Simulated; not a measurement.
**CrSBr under changes of volume**

One of the cells (23.554 Å³/atom); the others are scaled copies at fixed shape and fractional positions:

```
Br Cr S
1.0
     3.54046    0.00000    0.00000
     0.00000    4.75547    0.00000
     0.00000    0.00000    8.39404
Br Cr S
2 2 2
Direct
  0.50000 0.50000 0.33404
  0.00000 0.00000 0.66596
  0.00000 0.50000 0.12126
  0.50000 0.00000 0.87874
  0.00000 0.00000 0.07050
  0.50000 0.50000 0.92950
```

The cell is a database's computed one.

| Quantity | Value |
| --- | --- |
| Program | unnamed code |
| Functional | PBEsol |
| Potentials or basis | built-in PAW |
| Cutoff | 420 eV (not typed: the program's choice for these potentials) |
| k mesh | 8 × 6 × 3 |
| Occupations | fermi-dirac, width 0.05 eV |
| Spin | collinear spin, ferromagnetic start |
| Starting moments | [0.0, 0.0, 3.0, 3.0, 0.0, 0.0] μB |

```csv
volume (Å³/atom),energy over the lowest point (meV/atom),pressure (GPa),gap on the mesh (eV),largest force (eV/Å)
22.141,?,?,?,?
22.612,0.00,-0.2,0.34,0.103
23.083,2.72,-1.6,0.32,0.227
23.554,9.38,-2.9,0.30,0.342
24.026,19.55,-4.0,0.28,0.448
24.497,32.84,-5.0,0.26,0.551
24.968,48.92,-5.9,0.25,0.678
```

What does the run at 22.141 Å³/atom give?

Energy over the lowest point 1.69 meV/atom; pressure 1.4 GPa; gap on the mesh 0.35 eV; largest force 0.267 eV/Å.

Worked out: A Birch-Murnaghan fit of order 3 (a polynomial in V^(-2/3)) to the other rows has its minimum at 22.55 Å³/atom, just outside them, with B0 = V·E''(V) = 73 GPa and B' = 4.5 at fixed shape and positions, which overstates the stiffness. It gives 1.67 meV/atom at 22.141 Å³/atom, against the run's 1.69, and -dE/dV = 1.4 GPa, against 1.4. 

Energies are extrapolated to zero smearing.

Caveats: odd divisions of the mesh miss points on the zone boundary, where band edges often lie, so the gap on the mesh can be too wide; only a ferromagnetic start was run, and an antiferromagnetic order may lie lower in energy; the PAW data sets come from PBE, with cores solved anew for the run's functional, which leaves a small shift of forces and pressure.

A mesh can miss the band edges. Spin-orbit coupling on Br is left out.

Run times: 7 timed runs behind this (PBEsol single point; inputs of 6 atoms) took 34 to 48 s of wall time each (median 37 s), on one thread of Intel Xeon at 2.3 GHz. Launch command: `dft run input.yaml --threads 1 --pin off --max-ram 3584MiB --backend cpu --events-out ev --progress --plain --runs-dir out`. The hosts were shared, so the times are rough. The program was a development build.
